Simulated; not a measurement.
# Co: what changed settings do, part 4 of 4

Aim: change settings of a sound input for Co at random, sound and unsound, see how each run ends, and step back from each failure until it runs.

DFT PBE, scalar-relativistic, plane waves, PAW for the reference; the trials change it, as their inputs show. The steps go on from the part before.

These settings were drawn at random to show what each does; none of the numbers is a converged property of the crystal.

The input of step 2, to which the differences refer:

```yaml
crystal:
  lattice:
    - [2.4719999032, 0.0, 0.0]
    - [-1.2359999516, 2.1408147143, 0.0]
    - [0.0, 0.0, 4.02114408]
  atoms:
    - { symbol: Co, position: [0.33333333, 0.66666667, 0.25], spin: 3.0 }
    - { symbol: Co, position: [0.66666667, 0.33333333, 0.75], spin: 3.0 }
basis:
  ecutwfc: 420
kpoints:
  mp_grid: { grid: [6, 6, 4] }
hamiltonian:
  xc: pbe
scf:
  occupations: { method: gaussian, width: 0.1 }
  lower_state_search: "off"
output:
  forces: true
  stress: true
  eigenvalues: true
  populations: true
magnetization:
  spin_polarized: true
```

## 9. Trial 6

input.yaml: that of step 2 with these lines changed.

```diff
@@ -6,4 +6,4 @@
   atoms:
-    - { symbol: Co, position: [0.33333333, 0.66666667, 0.25], spin: 3.0 }
-    - { symbol: Co, position: [0.66666667, 0.33333333, 0.75], spin: 3.0 }
+    - { symbol: Co, position: [0.3333333333, 0.6666666667, 0.25], spin: 1.83 }
+    - { symbol: Co, position: [0.6666666667, 0.3333333333, 0.75], spin: 1.83 }
 basis:
@@ -13,3 +13,3 @@
 hamiltonian:
-  xc: pbe
+  xc: pbesol
 scf:
```

Launch:

```
$ dft run input.yaml --threads 1 --pin off --max-ram 1331MiB --backend cpu --events-out ev --progress --plain --runs-dir out
```

Standard output:

```text
Warning: RAYON_NUM_THREADS=1 ignored (pool sized by the plan → 1); use --threads N
Engine: dft, x86_64-unknown-linux-gnu
Pseudopotentials: kind: paw
Pseudopotential: Co, paw, valence charge 17, recommended cutoff 420 eV (normal), Co.paw
Functional definition: PBEsol
  exchange = pbesol_x
  correlation = pbesol_c
Crystal: 2 atoms, lattice volume = 21.280 Å³
Basis set: ecut = 420 eV, 391 PW (Γ), exchange–correlation on 36×36×54 points (8 copies of the dense FFT grid, shifted against one another)
Bands: 23, of which v1, the nominal top of the filled ones, is band 17 counted from 1 (16 counted from 0)
Symmetry: 24 space group operations
Space group: P63/mmc (ITA 194), of the structure as read, at distance tolerance 2.8e-5 Å
Magnetic group: BNS 194.263 (UNI 1493), of the structure as read, at distance tolerance 2.8e-5 Å
k-points: 21 of 144
Non-local potential: Co, projectors of the file, l = 0: 3, l = 1: 2, l = 2: 3, l = 3: 1
PAW form: soft (Blöchl's): semilocal exchange-correlation on the pseudo side does not see the compensation charge
PAW frozen core: Co, regenerated for the run's functional, and the local potential with it (the file was generated under x = pbe(κ = 0.804, μ = 0.2195149727645171), c = pbe(β = 0.06672455060314922))
PAW one-centre angular grid: Co, 590 points (default); XC on 64 Gauss nodes
Initial density: superposition of atomic densities (chi_scale 0.1, normalization cell)
Starting moments: Σ|m| = 3.66 μB on 2 of 2 sites
Initial wavefunctions: pseudopotential atomic-orbital guess
Functional: x = pbesol(κ = 0.804, μ = 0.12345679012345678), c = pbesol(β = 0.046)
iter 1 solved again at ethr=1.62e-3 eV; its pass at ethr=3.10e-3 eV (dr2=5.52e-1 eV) is discarded
SCF iter   1: F=—  HF=-10185.966350 eV  |F-HF|=—  |Δ(HF+E_count)|=         —  Δρ=5.57e-2 (↑2.52e-2 ↓5.57e-2)  dr2=5.52e-1  dr2_m=1.21e-1  M=3.221 μB ∫|m|=3.283 μB  β_m=0.30  ethr=1.62e-3  ⟨swp⟩=1.0  Hψ=4843  notcnv=0
preconditioner: auto → none  [metal: Δε(μ)=0.060 eV  Ē_g=9.598 eV  σ=0.100 eV  W_gap=0.32  n_scr=8 (ndim 8)  ℏωp=34.2 eV  f_vac=0.000  D(μ)=2.25/eV (n_scr^D=34)  sad-step TF]
SCF iter   2: F=—  HF=-10185.938457 eV  |F-HF|=—  |Δ(HF+E_count)|=   2.79e-2  Δρ=2.90e-2 (↑1.34e-2 ↓2.90e-2)  dr2=7.13e-2  dr2_m=7.22e-2  M=3.193 μB ∫|m|=3.302 μB  β_m=0.30  ethr=1.62e-3  ⟨swp⟩=2.2  Hψ=1383  notcnv=0
SCF iter   3: F=—  HF=-10185.951982 eV  |F-HF|=—  |Δ(HF+E_count)|=   1.35e-2  Δρ=1.62e-2 (↑1.38e-2 ↓1.62e-2)  dr2=5.49e-3  dr2_m=4.24e-2  M=3.178 μB ∫|m|=3.321 μB  β_m=0.30  ethr=2.10e-4  ⟨swp⟩=2.0  Hψ=1342  notcnv=0  defer=2
SCF iter   4: F=—  HF=-10185.972906 eV  |F-HF|=—  |Δ(HF+E_count)|=   2.09e-2  Δρ=1.32e-2 (↑1.32e-2 ↓9.33e-3)  dr2=1.93e-3  dr2_m=2.45e-2  M=3.168 μB ∫|m|=3.337 μB  β_m=0.30  ethr=1.62e-5  ⟨swp⟩=2.0  Hψ=1894  notcnv=0  defer=2
SCF iter   5: F=—  HF=-10185.986373 eV  |F-HF|=—  |Δ(HF+E_count)|=   1.35e-2  Δρ=1.02e-2 (↑1.02e-2 ↓7.53e-3)  dr2=1.00e-3  dr2_m=1.53e-2  M=3.165 μB ∫|m|=3.355 μB  β_m=1.00  ethr=5.68e-6  ⟨swp⟩=2.1  Hψ=1311  notcnv=0  defer=2
SCF iter   6: F=—  HF=-10185.995080 eV  |F-HF|=—  |Δ(HF+E_count)|=   8.71e-3  Δρ=3.72e-3 (↑3.72e-3 ↓1.36e-3)  dr2=6.99e-4  dr2_m=1.25e-3  M=3.149 μB ∫|m|=3.391 μB  β_m=1.00  ethr=2.95e-6  ⟨swp⟩=2.0  Hψ=1679  notcnv=0  defer=2
SCF iter   7: F=—  HF=-10185.997740 eV  |F-HF|=—  |Δ(HF+E_count)|=   2.66e-3  Δρ=2.12e-3 (↑2.12e-3 ↓1.97e-4)  dr2=4.79e-4  dr2_m=2.39e-4  M=3.151 μB ∫|m|=3.405 μB  β_m=1.00  ethr=2.06e-6  ⟨swp⟩=2.0  Hψ=1245  notcnv=0  defer=2
SCF iter   8: F=—  HF=-10186.000294 eV  |F-HF|=—  |Δ(HF+E_count)|=   2.55e-3  Δρ=1.06e-3 (↑2.73e-4 ↓1.06e-3)  dr2=8.93e-5  dr2_m=7.65e-5  M=3.157 μB ∫|m|=3.414 μB  β_m=1.00  ethr=1.41e-6  ⟨swp⟩=2.0  Hψ=1484  notcnv=0  defer=2
SCF iter   9: F=—  HF=-10186.001739 eV  |F-HF|=—  |Δ(HF+E_count)|=   1.44e-3  Δρ=5.49e-4 (↑5.49e-4 ↓3.39e-4)  dr2=6.51e-6  dr2_m=3.76e-5  M=3.161 μB ∫|m|=3.420 μB  β_m=1.00  ethr=2.63e-7  ⟨swp⟩=2.1  Hψ=1448  notcnv=0  defer=2
SCF iter  10: F=—  HF=-10186.002623 eV  |F-HF|=—  |Δ(HF+E_count)|=   8.84e-4  Δρ=4.57e-4 (↑2.72e-4 ↓4.57e-4)  dr2=5.20e-6  dr2_m=2.48e-5  M=3.165 μB ∫|m|=3.425 μB  β_m=1.00  ethr=1.91e-8  ⟨swp⟩=2.0  Hψ=1651  notcnv=0  defer=2
SCF iter  11: F=—  HF=-10186.003133 eV  |F-HF|=—  |Δ(HF+E_count)|=   5.10e-4  Δρ=2.91e-4 (↑2.91e-4 ↓2.84e-4)  dr2=1.01e-7  dr2_m=1.60e-5  M=3.167 μB ∫|m|=3.429 μB  β_m=0.30  ethr=1.53e-8  ⟨swp⟩=2.0  Hψ=1575  notcnv=0  defer=2
Mixer restart at iter 11: flushing history
spin-set hold released at iteration 11 (site moments contracting): the magnetisation degrees of freedom join the quasi-Newton model from the next iteration; the mixer history was flushed
SCF iter  12: F=—  HF=-10186.003484 eV  |F-HF|=—  |Δ(HF+E_count)|=   3.50e-4  Δρ=4.59e-4 (↑3.79e-4 ↓4.59e-4)  dr2=7.99e-7  dr2_m=3.41e-5  M=3.170 μB ∫|m|=3.432 μB  β_m=0.61  ethr=2.97e-10  ⟨swp⟩=3.0  Hψ=2174  notcnv=0  defer=2
SCF iter  13: F=—  HF=-10186.003883 eV  |F-HF|=—  |Δ(HF+E_count)|=   3.99e-4  Δρ=7.33e-4 (↑7.33e-4 ↓1.48e-4)  dr2=4.27e-5  dr2_m=3.53e-5  M=3.178 μB ∫|m|=3.442 μB  β_m=0.75  ethr=2.97e-10  ⟨swp⟩=3.3  Hψ=2375  notcnv=0  defer=2
SCF iter  14: F=—  HF=-10186.003921 eV  |F-HF|=—  |Δ(HF+E_count)|=   3.84e-5  Δρ=8.78e-4 (↑4.28e-4 ↓8.78e-4)  dr2=1.88e-4  dr2_m=1.13e-5  M=3.181 μB ∫|m|=3.445 μB  β_m=0.75  ethr=2.97e-10  ⟨swp⟩=4.0  Hψ=2550  notcnv=0  defer=2
SCF iter  15: F=—  HF=-10186.003880 eV  |F-HF|=—  |Δ(HF+E_count)|=   4.13e-5  Δρ=2.36e-5 (↑2.36e-5 ↓1.61e-5)  dr2=1.19e-7  dr2_m=2.84e-8  M=3.181 μB ∫|m|=3.446 μB  β_m=0.81  ethr=2.97e-10  ⟨swp⟩=3.7  Hψ=2479  notcnv=0  defer=3
SCF iter  16: F=-10186.003880 eV  HF=-10186.003880 eV  |F-HF|=3.20e-10  |Δ(HF+E_count)|=   2.00e-9  Δρ=4.48e-6 (↑2.76e-6 ↓4.48e-6)  dr2=1.71e-9  dr2_m=1.88e-9  M=3.181 μB ∫|m|=3.446 μB  ethr=2.94e-10  ⟨swp⟩=6.3  Hψ=3756  notcnv=0
SCF 1 converged in 16 iterations: F = -10186.003880 eV  dr2 = 1.71e-9
SCF converged after 16 iterations
Magnetization: 3.1810 μB (18.5905 up, 15.4095 down)
Absolute magnetization: 3.4464 μB (∫|ρ↑−ρ↓|, with the PAW one-centre terms)
Spin contamination: 0.0421 ħ² per cell (⟨S²⟩ above its minimum at these occupations)
Per-site moments (μB) at R_I (Å): [(1.6518216331481876, 1.017072079847606), (1.6518216331481868, 1.017072079847606)]
Free energy (F): -10186.003880 eV
Harris-Foulkes:  -10186.003880 eV  (|F-HF|=3.20e-10)
Internal energy: -10185.993769 eV  (E = F + TS)
E sigma→0 (E₀):  -10185.998825 eV
Entropy (-TS):   -0.010111 eV (-5.055 meV/atom)
Fermi energy:    18.937629 eV
--- Per-component energies (eV) ---
  E_band       = -476.083903
  E_kinetic    = 908.645698
  E_local      = -5609.011570  (includes V_loc(G=0)·N_el)
  E_nonlocal   = 911.336390
  E_hartree    = 2348.189319
  E_xc         = -315.803143
  E_vxc        = -409.427798  (∫ρ·V_xc dr)
  E_paw        = -2965.174374  (= ΣΔE_a)
  E_vpaw       = -974.001606  (= ΣTr[D̂ρ^β])
  E_aug_tail   = 0.000117  (compensation charges beyond the density's cutoff)
  E_ewald      = -5464.553046
  E_core_change = 0.376838  (= ΣΔE_core)
  E_smearing   = -0.010111  (= −TS)
  E_closure    = 0.000000  (closes the sum)
  Σ components = -10186.003880   (vs F -10186.003880, Δ=0.00e0)
--- Forces (eV/Å), atoms counted from 1 ---
  atom   1  Co    -0.00000000     0.00000000     0.00000000
  atom   2  Co    -0.00000000    -0.00000000     0.00000000
  max |Σ_I F_I| component: 1.39e-17 eV/Å
--- Stress (GPa, compression-positive) ---
       -6.077163      -0.000000       0.000000
       -0.000000      -6.077163       0.000000
        0.000000       0.000000      -6.625388
  P = ⅓ Tr σ = -6.2599 GPa (-62.599 kbar)
--- Band table (eV; the first three rows and the last of 42) ---
  k-point 0 ↑: bands = ["-76.7750", "-76.7134", "-40.3357", "-40.0071", "-40.0071", "-39.9822", "-39.9568", "-39.9568", "9.7516", "13.6615", "16.3004", "16.3727", "16.3727", "16.6958", "16.6958", "17.0711", "17.0711", "18.2043", "18.2043", "18.6293", "25.3355", "40.8905", "43.5406"]
  k-point 1 ↑: bands = ["-76.7660", "-76.7225", "-40.2847", "-40.0347", "-39.9998", "-39.9998", "-39.9642", "-39.9642", "10.3766", "13.4273", "16.1466", "16.2696", "16.2696", "16.5421", "16.5421", "16.9659", "17.3948", "17.3948", "18.1541", "18.1541", "28.3302", "39.7326", "41.2581"]
  k-point 2 ↑: bands = ["-76.7444", "-76.7444", "-40.1604", "-40.1604", "-39.9820", "-39.9820", "-39.9820", "-39.9820", "12.0173", "12.0173", "15.9677", "15.9677", "16.3067", "16.3067", "16.3067", "16.3067", "17.8818", "17.8818", "17.8818", "17.8818", "33.8618", "33.8618", "41.5984"]
  k-point 20 ↓: bands = ["-74.6963", "-74.6963", "-38.3048", "-38.3048", "-38.2211", "-38.2211", "-38.0780", "-38.0780", "16.2718", "16.2718", "16.3391", "16.3391", "17.1546", "17.1546", "18.7655", "18.7655", "20.0832", "20.0832", "25.4067", "25.4067", "27.1162", "27.1162", "29.3202"]
--- Löwdin populations: 2 sites ---
  site symbol       q [e]    m [muB]
     0     Co     16.7855     1.6424
     1     Co     16.7855     1.6424
  spilling = 0.012619 (of n_electrons = 34.000000)
```

Wall time 6.2 s (1 thread of an x86-64 CPU, shared host); peak memory 0.29 GiB.

The run converges in 16 SCF iterations on 21 irreducible k-points: pressure -6.26 GPa, no gap on the mesh, cell moment 3.18 μB.

## 10. Summary of the trials

What follows sums up all 4 parts.

```
trial                                                                                                                               keys drawn  first outcome       set back  last run, energy against the reference (per atom)  its CPU time
    1                                                              the wavefunction cutoff, the occupations, the outputs asked, the functional      converged           none                                                n/a         3.5 s
    2                                                                                  the wavefunction cutoff, the SCF limits, the functional      converged           none                                                n/a         5.6 s
    3                                                                                       the occupations, the outputs asked, the functional      converged           none                                                n/a         4.8 s
    4  the structure, the dispersion correction, the outputs asked, the search for lower states, the spin settings, the grid and accuracy keys        refused  the structure                                                n/a         2.6 s
    5                                                               the k-points, the occupations, the search for lower states, the functional      converged           none                                                n/a         7.5 s
    6                                                                                                                           the functional      converged           none                                                n/a         5.1 s
```

Of the 6 drawn inputs in this table 5 converged at once. Energies (at zero smearing) are compared only where functional, U, dispersion, potentials, charge, fields and number of atoms are the reference's. These settings were drawn at random to show what each does; none of the numbers is a converged property of the crystal.
